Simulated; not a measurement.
# C on a Ir(100) slab cut from the Fm-3m phase: a line through an energy map, part 4 of 4

One line of a two-coordinate grid on C on a Ir(100) slab cut from the Fm-3m phase (3 atoms of substrate and one adsorbate in a 1 × 1 cell): height of C4 above the plane of Ir3 is varied, at position of C4 along the first surface vector, from above Ir3 = 0.45 Å.

DFT LDA, scalar-relativistic, plane waves, PAW. The steps go on from the part before.

## 11. The run at (0.45 Å, 3.93 Å)

Contents of input.yaml:

```yaml
crystal:
  lattice:
    - [2.6946510889, 0.0, 0.0]
    - [0.0, 2.6946510889, 0.0]
    - [0.0, 0.0, 20.6339620658]
  atoms:
    - { symbol: Ir, position: [0.5, 0.5, 0.1938551591] }
    - { symbol: Ir, position: [0.0, 0.0, 0.2819107364] }
    - { symbol: Ir, position: [0.5, 0.5, 0.3699707328] }
    - { symbol: C, position: [0.6666666667, 0.5, 0.5604334266], spin: 2.0 }
basis:
  ecutwfc: 420
kpoints:
  mp_grid: { grid: [10, 10, 1] }
hamiltonian:
  xc: lda
  pseudopotentials: { kind: paw, paw: { folder: soft_1 } }
scf:
  occupations: { method: gaussian, width: 0.1 }
output:
  forces: true
  eigenvalues: true
  populations: true
magnetization:
  spin_polarized: true
efield:
  axis: 3
  dipole_correction: true
  ramp_width: 0.04
```

Command:

```
> dft run input.yaml --threads 1 --pin off --max-ram 3072MiB --backend cpu --events-out ev --progress --plain --runs-dir out
```

The program printed:

```text
Warning: <dir> the record states the generating functional pbe (its physics header spells it `PBE`), which answers neither for hamiltonian.xc's functional nor for the lda family's — results may be inconsistent (PPs are generated against a specific XC)
Warning: <dir> the record states the generating functional pbe (its physics header spells it `PBE`), which answers neither for hamiltonian.xc's functional nor for the lda family's — results may be inconsistent (PPs are generated against a specific XC)
Warning: RAYON_NUM_THREADS=1 ignored (pool sized by the plan → 1); use --threads N
Engine: dft, aarch64-unknown-linux-gnu
Pseudopotentials: kind: paw
Pseudopotential: Ir, paw, valence charge 17, recommended cutoff 420 eV (normal), <dir>
Pseudopotential: C, paw, valence charge 4, recommended cutoff 420 eV (normal), <dir>
Functional definition: SPW92
  exchange = slater_x
  correlation = pw_c
Crystal: 4 atoms, lattice volume = 149.826 Å³
Basis set: ecut = 420 eV, 2953 PW (Γ)
Bands: 35, of which v1, the nominal top of the filled ones, is band 28 counted from 1 (27 counted from 0)
Symmetry: 2 space group operations
k-points: 36 of 100 (time reversal used)
Non-local potential: Ir, projectors of the file, l = 0: 3, l = 1: 2, l = 2: 2, l = 3: 1
Non-local potential: C, projectors of the file, l = 0: 2, l = 1: 2, l = 2: 1
PAW form: soft (Blöchl's): semilocal exchange-correlation on the pseudo side does not see the compensation charge
PAW frozen core: Ir, regenerated for the run's functional, and the local potential with it (the file was generated under x = pbe(κ = 0.804, μ = 0.2195149727645171), c = pbe(β = 0.06672455060314922))
PAW frozen core: C, regenerated for the run's functional, and the local potential with it (the file was generated under x = pbe(κ = 0.804, μ = 0.2195149727645171), c = pbe(β = 0.06672455060314922))
PAW one-centre angular grid: Ir, 590 points (default); XC on 64 Gauss nodes
PAW one-centre angular grid: C, 110 points (default); XC on 64 Gauss nodes
Starting moments: Σ|m| = 2 μB on 1 of 4 sites
Initial wavefunctions: pseudopotential atomic-orbital guess
Functional: x = slater, c = lda
SCF iter   1: F=—  HF=-35226.970830 eV  |F-HF|=—  |Δ(HF+E_count)|=         —  Δρ=2.35e-2 (↑2.35e-2 ↓1.48e-2)  dr2=5.88e0  dr2_m=2.45e-1  M=1.116 μB ∫|m|=1.121 μB  β_m=0.68  ethr=3.10e-3  p=0.000 e·Å  D=2.31e-6 V/Å  ΔV_dip=-0.00 eV  dr2_dipole=1.28e0  V_vac-E_F(+/−)=6.86/6.86 eV  ⟨swp⟩=7.8  Hψ=12020  notcnv=0
Mixer restart at iter 1: flushing history
efield: sawtooth ramp at fractional position 0.8571 (placed from the atoms, in the widest stretch of the axis that holds none; the zero of the levels goes with the place), width 0.0400; the density the first Hamiltonian is built on has a dipole p = 0.000 e·Å; the dipole correction subtracts the counter field D = 2.31e-6 V/Å, which shifts the + side's vacuum level by -0.00 eV against the − side's; the planar-averaged density in the ramp window peaks in size at 9.2e-6 e/Å³
preconditioner: auto → LDOS  [metal: Δε(μ)=0.022 eV  Ē_g=6.418 eV  σ=0.100 eV  W_gap=0.12  n_scr=14 (ndim 8)  ℏωp=16.9 eV  f_vac=0.500  D(μ)=4.53/eV (n_scr^D=18)]
spin=Collinear: LDOS preconditioning applied to the charge; magnetization (m = ρ↑ − ρ↓) channel mixes plain (no charge-response kernel on spin).
SCF iter   2: F=—  HF=-35226.686732 eV  |F-HF|=—  |Δ(HF+E_count)|=   2.84e-1  Δρ=1.57e-2 (↑1.57e-2 ↓9.30e-3)  dr2=1.66e0  dr2_m=1.41e-1  M=0.737 μB ∫|m|=0.749 μB  β_m=0.45  ethr=3.10e-3  p=-0.009 e·Å  D=-1.12e-2 V/Å  ΔV_dip=0.23 eV  dr2_dipole=4.95e-1  V_vac-E_F(+/−)=6.73/6.49 eV  ⟨swp⟩=2.0  Hψ=4358  notcnv=0  defer=113
density mixer auto → msr1: a metal under ldos (density of states about μ 2.08 of a free-electron gas's, 14 screened modes)
SCF iter   3: F=—  HF=-35226.558572 eV  |F-HF|=—  |Δ(HF+E_count)|=   1.28e-1  Δρ=9.34e-3 (↑9.34e-3 ↓8.54e-3)  dr2=3.93e-2  dr2_m=9.93e-2  M=0.083 μB ∫|m|=0.120 μB  β_m=0.58  ethr=3.02e-3  p=-0.017 e·Å  D=-2.07e-2 V/Å  ΔV_dip=0.43 eV  dr2_dipole=3.47e-3  V_vac-E_F(+/−)=6.52/6.09 eV  ⟨swp⟩=2.1  Hψ=3367  notcnv=0  defer=109
SCF iter   4: F=—  HF=-35226.378511 eV  |F-HF|=—  |Δ(HF+E_count)|=   1.80e-1  Δρ=3.95e-3 (↑3.95e-3 ↓3.68e-3)  dr2=9.42e-3  dr2_m=1.83e-2  M=0.088 μB ∫|m|=0.098 μB  β_m=0.79  ethr=7.15e-5  p=-0.019 e·Å  D=-2.32e-2 V/Å  ΔV_dip=0.48 eV  dr2_dipole=2.42e-4  V_vac-E_F(+/−)=6.44/5.96 eV  ⟨swp⟩=2.4  Hψ=4293  notcnv=0  defer=107
SCF iter   5: F=—  HF=-35226.338652 eV  |F-HF|=—  |Δ(HF+E_count)|=   3.99e-2  Δρ=5.07e-4 (↑4.81e-4 ↓5.07e-4)  dr2=2.62e-3  dr2_m=1.06e-4  M=0.097 μB ∫|m|=0.098 μB  β_m=0.80  ethr=1.71e-5  p=-0.021 e·Å  D=-2.57e-2 V/Å  ΔV_dip=0.53 eV  dr2_dipole=4.58e-4  V_vac-E_F(+/−)=6.32/5.79 eV  ⟨swp⟩=2.5  Hψ=4157  notcnv=0  defer=111
SCF iter   6: F=—  HF=-35226.338617 eV  |F-HF|=—  |Δ(HF+E_count)|=   3.49e-5  Δρ=2.54e-4 (↑2.54e-4 ↓2.02e-4)  dr2=5.54e-4  dr2_m=3.20e-5  M=0.110 μB ∫|m|=0.110 μB  β_m=0.87  ethr=4.76e-6  p=-0.021 e·Å  D=-2.57e-2 V/Å  ΔV_dip=0.53 eV  dr2_dipole=8.71e-6  V_vac-E_F(+/−)=6.30/5.77 eV  ⟨swp⟩=2.5  Hψ=3803  notcnv=0  defer=104
SCF iter   7: F=—  HF=-35226.338615 eV  |F-HF|=—  |Δ(HF+E_count)|=   2.73e-6  Δρ=1.44e-4 (↑1.44e-4 ↓1.33e-4)  dr2=2.45e-4  dr2_m=1.38e-5  M=0.122 μB ∫|m|=0.123 μB  β_m=0.86  ethr=1.01e-6  p=-0.022 e·Å  D=-2.65e-2 V/Å  ΔV_dip=0.55 eV  dr2_dipole=5.35e-5  V_vac-E_F(+/−)=6.27/5.72 eV  ⟨swp⟩=2.0  Hψ=3598  notcnv=0  defer=104
SCF iter   8: F=—  HF=-35226.338608 eV  |F-HF|=—  |Δ(HF+E_count)|=   6.98e-6  Δρ=1.01e-4 (↑1.01e-4 ↓9.22e-5)  dr2=3.80e-5  dr2_m=8.40e-6  M=0.129 μB ∫|m|=0.130 μB  β_m=0.81  ethr=4.46e-7  p=-0.022 e·Å  D=-2.67e-2 V/Å  ΔV_dip=0.55 eV  dr2_dipole=3.97e-6  V_vac-E_F(+/−)=6.26/5.71 eV  ⟨swp⟩=2.0  Hψ=3599  notcnv=0  defer=106
SCF iter   9: F=—  HF=-35226.338606 eV  |F-HF|=—  |Δ(HF+E_count)|=   1.85e-6  Δρ=5.00e-5 (↑4.72e-5 ↓5.00e-5)  dr2=6.08e-6  dr2_m=2.78e-6  M=0.134 μB ∫|m|=0.136 μB  β_m=0.77  ethr=6.91e-8  p=-0.022 e·Å  D=-2.69e-2 V/Å  ΔV_dip=0.55 eV  dr2_dipole=4.26e-7  V_vac-E_F(+/−)=6.26/5.70 eV  ⟨swp⟩=3.1  Hψ=4584  notcnv=0  defer=106
SCF iter  10: F=—  HF=-35226.338606 eV  |F-HF|=—  |Δ(HF+E_count)|=   1.31e-7  Δρ=3.32e-5 (↑3.32e-5 ↓2.78e-5)  dr2=1.59e-6  dr2_m=1.15e-6  M=0.136 μB ∫|m|=0.138 μB  β_m=0.71  ethr=1.11e-8  p=-0.022 e·Å  D=-2.69e-2 V/Å  ΔV_dip=0.56 eV  dr2_dipole=1.75e-7  V_vac-E_F(+/−)=6.26/5.70 eV  ⟨swp⟩=2.2  Hψ=3752  notcnv=0  defer=106
SCF iter  11: F=—  HF=-35226.338606 eV  |F-HF|=—  |Δ(HF+E_count)|=   4.22e-7  Δρ=2.10e-5 (↑2.10e-5 ↓1.78e-5)  dr2=1.68e-7  dr2_m=4.91e-7  M=0.138 μB ∫|m|=0.140 μB  β_m=0.70  ethr=2.90e-9  p=-0.022 e·Å  D=-2.69e-2 V/Å  ΔV_dip=0.56 eV  dr2_dipole=1.11e-9  V_vac-E_F(+/−)=6.26/5.70 eV  ⟨swp⟩=3.1  Hψ=4792  notcnv=0  defer=106
SCF iter  12: F=—  HF=-35226.338607 eV  |F-HF|=—  |Δ(HF+E_count)|=   4.95e-7  Δρ=1.34e-5 (↑1.34e-5 ↓1.13e-5)  dr2=9.69e-8  dr2_m=2.06e-7  M=0.140 μB ∫|m|=0.142 μB  β_m=0.85  ethr=3.05e-10  p=-0.022 e·Å  D=-2.69e-2 V/Å  ΔV_dip=0.56 eV  dr2_dipole=3.51e-8  V_vac-E_F(+/−)=6.26/5.70 eV  ⟨swp⟩=3.0  Hψ=4519  notcnv=0  defer=106
SCF iter  13: F=—  HF=-35226.338607 eV  |F-HF|=—  |Δ(HF+E_count)|=   4.48e-7  Δρ=5.74e-6 (↑5.74e-6 ↓4.46e-6)  dr2=4.24e-7  dr2_m=2.49e-8  M=0.142 μB ∫|m|=0.144 μB  β_m=0.81  ethr=1.76e-10  p=-0.022 e·Å  D=-2.69e-2 V/Å  ΔV_dip=0.56 eV  dr2_dipole=1.13e-7  V_vac-E_F(+/−)=6.26/5.70 eV  ⟨swp⟩=3.1  Hψ=4672  notcnv=0  defer=106
SCF iter  14: F=—  HF=-35226.338607 eV  |F-HF|=—  |Δ(HF+E_count)|=   7.69e-8  Δρ=6.10e-6 (↑6.10e-6 ↓5.02e-6)  dr2=2.21e-8  dr2_m=4.08e-8  M=0.144 μB ∫|m|=0.146 μB  β_m=0.78  ethr=1.76e-10  p=-0.022 e·Å  D=-2.69e-2 V/Å  ΔV_dip=0.56 eV  dr2_dipole=7.04e-9  V_vac-E_F(+/−)=6.26/5.70 eV  ⟨swp⟩=3.0  Hψ=4611  notcnv=0  defer=106
SCF iter  15: F=—  HF=-35226.338607 eV  |F-HF|=—  |Δ(HF+E_count)|=   6.50e-8  Δρ=5.24e-7 (↑4.28e-7 ↓5.24e-7)  dr2=1.39e-9  dr2_m=1.62e-10  M=0.143 μB ∫|m|=0.145 μB  β_m=0.76  ethr=4.03e-11  p=-0.022 e·Å  D=-2.69e-2 V/Å  ΔV_dip=0.56 eV  dr2_dipole=2.33e-10  V_vac-E_F(+/−)=6.26/5.70 eV  ⟨swp⟩=3.1  Hψ=4622  notcnv=0  defer=106
iter 16 did not close the SCF: its close was put off for the exchange–correlation potential of the local minority spin (scf_convergence_deferred on its scf_iter line)
SCF iter  16: F=-35226.338607 eV  HF=-35226.338607 eV  |F-HF|=6.12e-9  |Δ(HF+E_count)|=  1.89e-10  Δρ=2.94e-7 (↑2.94e-7 ↓2.30e-7)  dr2=4.17e-9  dr2_m=2.24e-11  M=0.143 μB ∫|m|=0.145 μB  β_m=0.76  ethr=2.53e-12  p=-0.022 e·Å  D=-2.69e-2 V/Å  ΔV_dip=0.56 eV  dr2_dipole=2.10e-9  V_vac-E_F(+/−)=6.26/5.70 eV  ⟨swp⟩=9.4  Hψ=8893  notcnv=0
iter 17 met the thresholds in force, and the SCF goes on: an eigenvalue changes by 6.13 meV, over its tolerance of 1.00 meV (output.eigenvalues, Limitations)
SCF iter  17: F=-35226.338607 eV  HF=-35226.338607 eV  |F-HF|=1.19e-9  |Δ(HF+E_count)|=   1.11e-9  Δρ=1.51e-7 (↑1.51e-7 ↓1.27e-7)  dr2=7.53e-10  dr2_m=8.66e-12  M=0.143 μB ∫|m|=0.145 μB  β_m=0.75  ethr=2.53e-12  p=-0.022 e·Å  D=-2.69e-2 V/Å  ΔV_dip=0.56 eV  dr2_dipole=4.04e-10  V_vac-E_F(+/−)=6.26/5.70 eV  ⟨swp⟩=1.2  Hψ=5646  notcnv=0
SCF iter  18: F=-35226.338607 eV  HF=-35226.338607 eV  |F-HF|=0.00e0  |Δ(HF+E_count)|=  2.91e-11  Δρ=5.10e-8 (↑5.10e-8 ↓3.25e-8)  dr2=4.39e-12  dr2_m=1.87e-12  M=0.143 μB ∫|m|=0.145 μB  ethr=1.37e-12  p=-0.022 e·Å  D=-2.69e-2 V/Å  ΔV_dip=0.56 eV  dr2_dipole=5.46e-13  V_vac-E_F(+/−)=6.26/5.70 eV  ⟨swp⟩=1.1  Hψ=5807  notcnv=0
SCF 1 converged in 18 iterations: F = -35226.338607 eV  dr2 = 4.39e-12
SCF converged after 18 iterations
an eigenvalue changed by more than its tolerance at an iteration that met the thresholds in force, so the SCF went on 1 time: the last check found none over its tolerance
Magnetization: 0.1432 μB (27.5716 up, 27.4284 down)
Absolute magnetization: 0.1451 μB (∫|ρ↑−ρ↓|, with the PAW one-centre terms)
Spin contamination: 0.0148 ħ² per cell (⟨S²⟩ above its minimum at these occupations)
Per-site moments (μB) at R_I (Å): [(0.005127593123942599, 1.0860449472819032), (0.00641360020994425, 1.0860449472819032), (0.0031939753871704896, 1.0860709047164416), (0.0986053538398606, 1.11154357417125)]
Free energy (F): -35226.338607 eV
Harris-Foulkes:  -35226.338607 eV  (|F-HF|=0.00e0)
Internal energy: -35226.313078 eV  (E = F + TS)
E sigma→0 (E₀):  -35226.325842 eV
Entropy (-TS):   -0.025529 eV (-6.382 meV/atom)
Fermi energy:    3.619879 eV
Dipole field:    D = -0.026938 V/Å  (p = -0.022304 e·Å, saw-weighted, corrected)
Work function:   Φ+ = 6.2566 eV   Φ− = 5.7007 eV
Levels:          The Fermi level and band energies are counted from a zero that moves with the ramp; work functions are not
--- Per-component energies (eV) ---
  E_band       = -1359.783301
  E_kinetic    = 1685.612306
  E_local      = -62433.464042  (includes V_loc(G=0)·N_el)
  E_nonlocal   = 620.100416
  E_hartree    = 30225.706404
  E_xc         = -724.028695
  E_vxc        = -814.527933  (∫ρ·V_xc dr)
  E_paw        = -27073.232636  (= ΣΔE_a)
  E_vpaw       = -866.626232  (= ΣTr[D̂ρ^β])
  E_aug_tail   = 0.001005  (compensation charges beyond the density's cutoff)
  E_efield     = 0.000300  (sawtooth field / dipole correction)
  E_vefield    = -2.291483  (∫n·V_field dr)
  E_ewald      = 22471.693982
  E_core_change = 1.297882  (= ΣΔE_core)
  E_smearing   = -0.025529  (= −TS)
  E_closure    = 0.000000  (closes the sum)
  Σ components = -35226.338607   (vs F -35226.338607, Δ=0.00e0)
--- Forces (eV/Å), atoms counted from 1 ---
  atom   1  Ir    -0.00632956     0.00000000     0.02237306
  atom   2  Ir     0.00556166     0.00000000    -0.01185884
  atom   3  Ir     0.00797502     0.00000000     0.28951788
  atom   4  C     -0.00720628     0.00000000    -0.30023015
  max |Σ_I F_I| component: 1.98e-4 eV/Å
--- Band table (eV; the first three rows and the last of 72) ---
  k-point 0 ↑: bands = ["-89.5735", "-88.7103", "-88.6514", "-46.4159", "-46.1420", "-46.1418", "-45.3921", "-45.2575", "-45.2422", "-45.2418", "-45.1796", "-45.1794", "-6.5904", "-5.9594", "-3.8765", "-3.6219", "-3.5796", "-1.6276", "-0.3376", "0.2373", "0.2373", "1.2147", "2.1912", "2.5856", "2.5999", "2.6649", "2.6649", "3.4848", "4.1458", "4.8075", "4.8078", "4.8081", "5.7099", "6.6143", "6.6148"]
  k-point 1 ↑: bands = ["-89.5709", "-88.7081", "-88.6492", "-46.4095", "-46.1957", "-46.1358", "-45.3788", "-45.2991", "-45.2495", "-45.2393", "-45.2158", "-45.1776", "-6.3113", "-5.8304", "-3.6730", "-3.4201", "-3.3484", "-1.5097", "-0.1895", "0.0521", "0.2735", "1.4542", "1.7912", "1.9189", "2.2934", "2.8057", "3.1084", "3.6595", "3.7623", "4.2828", "4.5963", "4.9913", "6.0675", "6.6637", "7.0109"]
  k-point 2 ↑: bands = ["-89.5641", "-88.7024", "-88.6435", "-46.3956", "-46.3289", "-46.1200", "-45.3991", "-45.3712", "-45.3109", "-45.2533", "-45.2319", "-45.1722", "-5.5850", "-5.4569", "-3.3135", "-3.2029", "-2.5428", "-0.8921", "-0.0668", "0.1725", "0.3360", "1.0823", "1.1461", "1.4858", "2.4488", "2.6652", "3.0943", "3.2149", "3.3512", "4.3579", "4.7622", "5.0634", "5.3703", "6.7959", "8.5579"]
  k-point 35 ↓: bands = ["-89.5187", "-88.6615", "-88.6017", "-46.5751", "-46.5749", "-46.2101", "-45.6359", "-45.6355", "-45.5549", "-45.5547", "-45.3167", "-45.2629", "-4.0570", "-3.2986", "-3.1416", "-3.1414", "-2.2231", "-1.8506", "-0.2781", "-0.2778", "2.7225", "3.0624", "3.0626", "3.4818", "3.4831", "3.8742", "4.2399", "5.0176", "5.3401", "5.8793", "5.9289", "7.5665", "7.5685", "12.1965", "12.2038"]
--- Löwdin populations: 4 sites ---
  site symbol       q [e]    m [muB]
     0     Ir     16.8800     0.0070
     1     Ir     16.7095     0.0069
     2     Ir     16.8466     0.0033
     3      C      4.0305     0.1257
  spilling = 0.009698 (of n_electrons = 55.000000)
```

Wall time 87 s (1 thread of Arm Neoverse V1, shared host); peak memory 0.49 GiB.

Read from this run: work function 6.26 eV (top face), 5.70 eV (bottom face); dipole along +c -0.022 e·Å per cell.

## 12. The line in numbers

What follows sums up all 4 parts.

| height of C4 above the plane of Ir3 (Å) | step | energy (eV) | slope (eV per Å) | magnetic moment (μB per cell) | work function of the top face (eV) | dipole moment (e·Å) |
| --- | --- | --- | --- | --- | --- | --- |
| 1.62 | 3 | 0.00 | −2.4 | 0.000 | 6.83 | −0.030 |
| 1.98 | 5 | 0.66 | 3.7 | 0.000 | 6.94 | −0.041 |
| 2.33 | 8 | 1.89 | 3.1 | 0.000 | 6.93 | −0.046 |
| 2.73 | 9 | 2.91 | 2.0 | 0.000 | 6.64 | −0.039 |
| 3.23 | 10 | 3.66 | 1.0 | 0.000 | 6.29 | −0.026 |
| 3.93 | 11 | 4.09 | 0.3 | 0.143 | 6.26 | −0.022 |

Energies count from the lowest point of the line. Slopes come from the forces (and the stress, where the cell changes), not from differences of energies.

| run | outcome |
| --- | --- |
| step 4, run with ecutwfc 500 eV, occupations.width 0.05 (against step 3) | -1.2 meV/atom |
| step 6, run with an altered structure (against step 5) | converged, 12 SCF cycles; not a sound result |

**Reading.** The lowest point computed is at the end of the line, 1.62 Å, but the slope there points inward, so the minimum lies between it and the next point. The highest point computed, at 3.93 Å, lies 4.09 eV above the lowest. This is one cut through a surface in two coordinates; the map's lowest point lies off it. The host is rigid and the atom is kept to this plane, so wells and barriers of the map are not those of diffusion. The runs treat Ir without spin-orbit coupling.
